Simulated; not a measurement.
# C2H8BNO: a spread of methods and bases

Aim: run C2H8BNO under a spread of inputs, and see what each costs and gives.

Computed with an electronic-structure code, Gaussian basis. Level: the settings change from run to run.

## (1) The molecule

The geometry comes from an earlier relaxation with PBE0-D4 in a triple-zeta def2 set; it is a stationary point, not always the lowest conformer.

SMILES `COB(C)N`, 13 atoms, charge 0, spin multiplicity 1.

Atoms are counted from 1 here; the program's logs count them from 0.

Bond lengths: C1–O2 1.403 Å, C1–H6 1.096 Å, C1–H7 1.096 Å, C1–H8 1.091 Å, O2–B3 1.375 Å, B3–C4 1.577 Å, B3–N5 1.405 Å, C4–H9 1.092 Å, C4–H10 1.095 Å, C4–H11 1.095 Å, N5–H12 1.002 Å, N5–H13 1.005 Å. Angles: O2–C1–H6 111.9°, O2–C1–H7 111.9°, O2–C1–H8 108.0°, H6–C1–H7 108.3°, H6–C1–H8 108.4°, H7–C1–H8 108.4°, C1–O2–B3 121.5°, O2–B3–C4 122.6°, O2–B3–N5 115.7°, C4–B3–N5 121.7°, B3–C4–H9 112.8°, B3–C4–H10 111.2°, B3–C4–H11 111.2°, H9–C4–H10 107.5°, H9–C4–H11 107.5°, H10–C4–H11 106.1°, B3–N5–H12 123.1°, B3–N5–H13 122.2° and more.

As a file:

```xyz
13
C2H8BNO
C    -1.6246    0.1839    0.9625
O    -0.7904    0.8909    0.0828
B     0.3722    0.3406   -0.4041
C     0.8533   -1.1101   -0.0157
N     1.1131    1.1561   -1.2765
H    -2.0050   -0.7389    0.5112
H    -1.1094   -0.0751    1.8940
H    -2.4747    0.8230    1.2064
H     1.7953   -1.3857   -0.4937
H     0.1089   -1.8630   -0.2947
H     0.9921   -1.2055    1.0663
H     1.9764    0.8671   -1.6959
H     0.8131    2.0819   -1.5279
```

## (2) PBE0-DH/aug-cc-pVTZ

Options: the search for lower states set to full.

Input file in.yaml:

```yaml
crystal:
  periodic: [false, false, false]
  atoms:
    - {symbol: C, position_ang: [-1.624551, 0.183947, 0.962544]}
    - {symbol: O, position_ang: [-0.790384, 0.890942, 0.082808]}
    - {symbol: B, position_ang: [0.372198, 0.340556, -0.404071]}
    - {symbol: C, position_ang: [0.853298, -1.110064, -0.015661]}
    - {symbol: N, position_ang: [1.113104, 1.156093, -1.276485]}
    - {symbol: H, position_ang: [-2.005011, -0.738904, 0.511151]}
    - {symbol: H, position_ang: [-1.109371, -0.075113, 1.894018]}
    - {symbol: H, position_ang: [-2.474732, 0.822956, 1.206446]}
    - {symbol: H, position_ang: [1.795310, -1.385657, -0.493736]}
    - {symbol: H, position_ang: [0.108944, -1.863013, -0.294661]}
    - {symbol: H, position_ang: [0.992086, -1.205523, 1.066261]}
    - {symbol: H, position_ang: [1.976415, 0.867094, -1.695927]}
    - {symbol: H, position_ang: [0.813093, 2.081886, -1.527885]}
basis:
  gaussian: {orbitals: aug-cc-pVTZ}
hamiltonian: {xc: {name: PBE0-DH}}
scf: {lower_state_search: full}
output: {forces: true}
```

Started as:

```bash
$ dft run in.yaml --threads 4 --pin off --events-out ev --progress --plain --max-ram 10444MiB
```

Log, shortened:

```text
Functional definition: PBE0-DH
  name "PBE0-DH"
  cite "Brémond & Adamo, J. Chem. Phys. 135, 024106 (2011) doi:10.1063/1.3604569"
  cite "Perdew, Burke & Ernzerhof, Phys. Rev. Lett. 77, 3865 (1996) doi:10.1103/PhysRevLett.77.3865"
[...]
2334 factors; integrals over basis functions are off by at most 1.1e-3 eV
[...]
mean field -6411.89672167 eV, -235.6328583818 hartree, gradient 6.6e-6 eV, S^2 0.000000; 0 other end points of the search recorded, 0 dependent functions left out
5 core orbitals not correlated: weight in the atoms' cores, before any rotation towards them, 1.000 or more for the frozen orbitals, at most 0.000 for the correlated occupied ones
reference -6411.89675274 eV, -235.6328595234 hartree; 15, 15 occupied and 394, 394 virtual orbitals, 2334 factors
second order -30.41127223 eV of doubles, -0.00000000 eV of singles
[...]
Total energy: -6415.69816177 eV, -235.7725587285 hartree
Atom 0 at    -1.624551     0.183947     0.962544 Å, force    -0.024987    -0.031659     0.031902 eV/Å
Atom 1 at    -0.790384     0.890942     0.082808 Å, force     0.031779    -0.120487     0.037184 eV/Å
Atom 2 at     0.372198     0.340556    -0.404071 Å, force    -0.073603     0.021234     0.038665 eV/Å
Atom 3 at     0.853298    -1.110064    -0.015661 Å, force     0.018869    -0.096557     0.034289 eV/Å
Atom 4 at     1.113104     1.156093    -1.276485 Å, force     0.071236     0.085989    -0.087225 eV/Å
Atom 5 at    -2.005011    -0.738904     0.511151 Å, force     0.066294     0.140772     0.050680 eV/Å
Atom 6 at    -1.109371    -0.075113     1.894018 Å, force    -0.060268     0.047047    -0.144914 eV/Å
Atom 7 at    -2.474732     0.822956     1.206446 Å, force     0.128984    -0.087302    -0.041672 eV/Å
Atom 8 at     1.795310    -1.385657    -0.493736 Å, force    -0.118676     0.043180     0.056107 eV/Å
Atom 9 at     0.108944    -1.863013    -0.294661 Å, force     0.089004     0.101557     0.032299 eV/Å
Atom 10 at     0.992086    -1.205523     1.066261 Å, force    -0.020493     0.020751    -0.136858 eV/Å
Atom 11 at     1.976415     0.867094    -1.695927 Å, force    -0.168291     0.057571     0.081697 eV/Å
Atom 12 at     0.813093     2.081886    -1.527885 Å, force     0.060152    -0.182097     0.047848 eV/Å
Dipole moment:     0.083688    -0.085645    -0.012809 e Å
```

Run time: 34 s. Hardware: 4 threads of Intel Xeon Platinum 8488C, shared host; peak memory 2.4 GiB.

Largest force 0.198 eV/Å, dipole 0.58 D.

## (3) HSE06/def2-TZVP

in.yaml, as its differences from that of step 2:

```diff
@@ -17,5 +17,4 @@
 basis:
-  gaussian: {orbitals: aug-cc-pVTZ}
-hamiltonian: {xc: {name: PBE0-DH}}
-scf: {lower_state_search: full}
+  gaussian: {orbitals: def2-TZVP}
+hamiltonian: {xc: {name: HSE06}}
 output: {forces: true}
```

Launched as before.

Log, shortened:

```text
Functional definition: HSE06
  name "HSE06"
  cite "Heyd, Scuseria & Ernzerhof, J. Chem. Phys. 118, 8207 (2003) doi:10.1063/1.1564060"
  cite "Krukau, Vydrov, Izmaylov & Scuseria, J. Chem. Phys. 125, 224106 (2006) doi:10.1063/1.2404663"
  cite "Heyd & Scuseria, J. Chem. Phys. 120, 7274 (2004) doi:10.1063/1.1668634"
  cite "Ernzerhof & Perdew, J. Chem. Phys. 109, 3313 (1998) doi:10.1063/1.476928"
  cite "Perdew, Burke & Ernzerhof, Phys. Rev. Lett. 77, 3865 (1996) doi:10.1103/PhysRevLett.77.3865"
  parent pbe
[...]
  # The whole range is PBE's own exchange, as in plane waves. The composition of these papers is wPBEh.
[...]
1187 factors; their error is unknown
100 factors; integrals over basis functions are off by at most 3.9e-7 eV
[...]
Atom 3 at     0.853298    -1.110064    -0.015661 Å, force     0.006566    -0.005542    -0.001656 eV/Å
Atom 4 at     1.113104     1.156093    -1.276485 Å, force     0.007372     0.001899    -0.005465 eV/Å
Atom 5 at    -2.005011    -0.738904     0.511151 Å, force    -0.004475    -0.001493     0.000298 eV/Å
Atom 6 at    -1.109371    -0.075113     1.894018 Å, force    -0.001912     0.000512     0.004118 eV/Å
Atom 7 at    -2.474732     0.822956     1.206446 Å, force    -0.004561     0.003010     0.001466 eV/Å
Atom 8 at     1.795310    -1.385657    -0.493736 Å, force     0.005897    -0.003992    -0.001937 eV/Å
Atom 9 at     0.108944    -1.863013    -0.294661 Å, force    -0.001148    -0.007256    -0.001477 eV/Å
Atom 10 at     0.992086    -1.205523     1.066261 Å, force     0.002972    -0.003487     0.004468 eV/Å
Atom 11 at     1.976415     0.867094    -1.695927 Å, force     0.009232     0.000269    -0.005580 eV/Å
Atom 12 at     0.813093     2.081886    -1.527885 Å, force    -0.002184     0.011657    -0.005064 eV/Å
Dipole moment:     0.090149    -0.069259    -0.024869 e Å
```

It took 2.6 s on 4 threads of Intel Xeon Platinum 8488C, shared host.

Largest force 0.013 eV/Å, dipole 0.56 D.

## (4) BLYP/def2-mTZVP

in.yaml, as its differences from that of step 3:

```diff
@@ -17,4 +17,4 @@
 basis:
-  gaussian: {orbitals: def2-TZVP}
-hamiltonian: {xc: {name: HSE06}}
+  gaussian: {orbitals: def2-mTZVP}
+hamiltonian: {xc: {name: BLYP}}
 output: {forces: true}
```

Launched as before.

Log, shortened:

```text
Functional definition: BLYP
  name "BLYP"
  cite "Becke, Phys. Rev. A 38, 3098 (1988) doi:10.1103/PhysRevA.38.3098"
  cite "Lee, Yang & Parr, Phys. Rev. B 37, 785 (1988) doi:10.1103/PhysRevB.37.785"
[...]
1184 factors; their error is unknown
[...]
mean field -6419.89749652 eV, -235.9268814342 hartree, gradient 2.2e-5 eV, S^2 0.000000; 0 other end points of the search recorded, 0 dependent functions left out
[...]
reference -6419.89788762 eV, -235.9268958071 hartree; 20, 20 occupied and 104, 104 virtual orbitals, 1184 factors
Total energy: -6419.89788762 eV, -235.9268958071 hartree
Atom 0 at    -1.624551     0.183947     0.962544 Å, force    -0.494417    -0.293235     0.461462 eV/Å
Atom 1 at    -0.790384     0.890942     0.082808 Å, force     0.018891     0.681615    -0.340431 eV/Å
Atom 2 at     0.372198     0.340556    -0.404071 Å, force     0.192235    -0.210384    -0.022007 eV/Å
Atom 3 at     0.853298    -1.110064    -0.015661 Å, force     0.014563     0.014133    -0.016339 eV/Å
Atom 4 at     1.113104     1.156093    -1.276485 Å, force     0.001016    -0.067282     0.031683 eV/Å
Atom 5 at    -2.005011    -0.738904     0.511151 Å, force    -0.113686    -0.183531    -0.048301 eV/Å
Atom 6 at    -1.109371    -0.075113     1.894018 Å, force     0.051053    -0.061220     0.206066 eV/Å
Atom 7 at    -2.474732     0.822956     1.206446 Å, force    -0.180626     0.099815     0.068983 eV/Å
Atom 8 at     1.795310    -1.385657    -0.493736 Å, force     0.189677    -0.109378    -0.070277 eV/Å
Atom 9 at     0.108944    -1.863013    -0.294661 Å, force    -0.094048    -0.202209    -0.039774 eV/Å
Atom 10 at     0.992086    -1.205523     1.066261 Å, force     0.061247    -0.085894     0.199306 eV/Å
Atom 11 at     1.976415     0.867094    -1.695927 Å, force     0.462506    -0.085550    -0.257532 eV/Å
Atom 12 at     0.813093     2.081886    -1.527885 Å, force    -0.108410     0.503118    -0.172840 eV/Å
Dipole moment:     0.086452    -0.047258    -0.033062 e Å
```

Run time: 1.1 s. Hardware: 4 threads of Intel Xeon Platinum 8488C, shared host.

Largest force 0.762 eV/Å, dipole 0.50 D.

## (5) B97M-V/def2-TZVP

This run has high accuracy.

in.yaml, as its differences from that of step 4:

```diff
@@ -17,4 +17,5 @@
 basis:
-  gaussian: {orbitals: def2-mTZVP}
-hamiltonian: {xc: {name: BLYP}}
+  gaussian: {orbitals: def2-TZVP}
+hamiltonian: {xc: {name: B97M-V}}
+accuracy: high
 output: {forces: true}
```

Launched as before.

Log, shortened:

```text
Functional definition: B97M-V
  name "B97M-V"
  cite "Mardirossian & Head-Gordon, J. Chem. Phys. 142, 074111 (2015) doi:10.1063/1.4907719"
  cite "Becke, J. Chem. Phys. 107, 8554 (1997) doi:10.1063/1.475007"
  cite "Vydrov & Van Voorhis, J. Chem. Phys. 133, 244103 (2010) doi:10.1063/1.3521275"
  # Of w^i u^j: cxij and so on, Table III.
[...]
  gx(w, u) = cx00 + cx01*u + cx02*u^2 + (cx10 + cx11*u)*w
  gss(w, u) = css00 + css02*u^2 + css10*w + (css32*w^3 + css42*w^4)*u^2
  gos(w, u) = cos00 + cos01*u + cos03*u^3 + cos10*w + cos32*w^3*u^2
[...]
      + integral(e_c_pw_mod_opposite_spin*gos(b97_w_opposite, b97_u_opposite)) + vv10(b, c)
3837 factors; integrals over basis functions are off by at most 2.0e-8 eV
[...]
mean field -6422.50951312 eV, -236.0228712740 hartree, gradient 1.5e-8 eV, S^2 0.000000; 0 other end points of the search recorded, 0 dependent functions left out
[...]
Atom 3 at     0.853298    -1.110064    -0.015661 Å, force    -0.004772     0.030630    -0.011772 eV/Å
Atom 4 at     1.113104     1.156093    -1.276485 Å, force     0.021992     0.039294    -0.032929 eV/Å
Atom 5 at    -2.005011    -0.738904     0.511151 Å, force     0.052879     0.127985     0.082104 eV/Å
Atom 6 at    -1.109371    -0.075113     1.894018 Å, force    -0.086683     0.024602    -0.133587 eV/Å
Atom 7 at    -2.474732     0.822956     1.206446 Å, force     0.157208    -0.120540    -0.043997 eV/Å
Atom 8 at     1.795310    -1.385657    -0.493736 Å, force    -0.140674     0.025016     0.079170 eV/Å
Atom 9 at     0.108944    -1.863013    -0.294661 Å, force     0.116576     0.096224     0.058533 eV/Å
Atom 10 at     0.992086    -1.205523     1.066261 Å, force    -0.025531    -0.008876    -0.160847 eV/Å
Atom 11 at     1.976415     0.867094    -1.695927 Å, force    -0.170235     0.097325     0.063843 eV/Å
Atom 12 at     0.813093     2.081886    -1.527885 Å, force     0.093167    -0.165961     0.018728 eV/Å
Dipole moment:     0.094239    -0.059755    -0.032092 e Å
```

It took 27 s on 4 threads of Intel Xeon Platinum 8488C, shared host; peak memory 1.4 GiB.

Largest force 0.206 eV/Å, dipole 0.56 D.

## (6) wPBEh/def2-TZVPD

Options: a point charge of 2.00 e beside it.

in.yaml, as its differences from that of step 5:

```diff
@@ -17,5 +17,3 @@
 basis:
-  gaussian: {orbitals: def2-TZVP}
-hamiltonian: {xc: {name: B97M-V}}
-accuracy: high
-output: {forces: true}
+  gaussian: {orbitals: def2-TZVPD, point_charges: [{charge: 2.00, position_ang: [6.708, -0.121, -0.973]}]}
+hamiltonian: {xc: {name: wPBEh}}
```

Same command.

Log, shortened:

```text
Functional definition: wPBEh
  name "wPBEh"
  cite "Heyd, Scuseria & Ernzerhof, J. Chem. Phys. 118, 8207 (2003) doi:10.1063/1.1564060"
  cite "Krukau, Vydrov, Izmaylov & Scuseria, J. Chem. Phys. 125, 224106 (2006) doi:10.1063/1.2404663"
  cite "Heyd & Scuseria, J. Chem. Phys. 120, 7274 (2004) doi:10.1063/1.1668634"
  cite "Ernzerhof & Perdew, J. Chem. Phys. 109, 3313 (1998) doi:10.1063/1.476928"
  cite "Perdew, Burke & Ernzerhof, Phys. Rev. Lett. 77, 3865 (1996) doi:10.1103/PhysRevLett.77.3865"
  parent pbe
[...]
1284 factors; their error is unknown
196 factors; integrals over basis functions are off by at most 3.7e-7 eV
[...]
mean field -6416.10237860 eV, -235.7874134232 hartree, gradient 7.7e-5 eV, S^2 0.000000; 0 other end points of the search recorded, 0 dependent functions left out
reference -6416.10243279 eV, -235.7874154148 hartree; 20, 20 occupied and 240, 240 virtual orbitals, 1284 factors
Total energy: -6416.10243279 eV, -235.7874154148 hartree
```

Run time: 3 s. Hardware: 4 threads of Intel Xeon Platinum 8488C, shared host; peak memory 0.55 GiB.

(Part 1 of 2 ends here.)
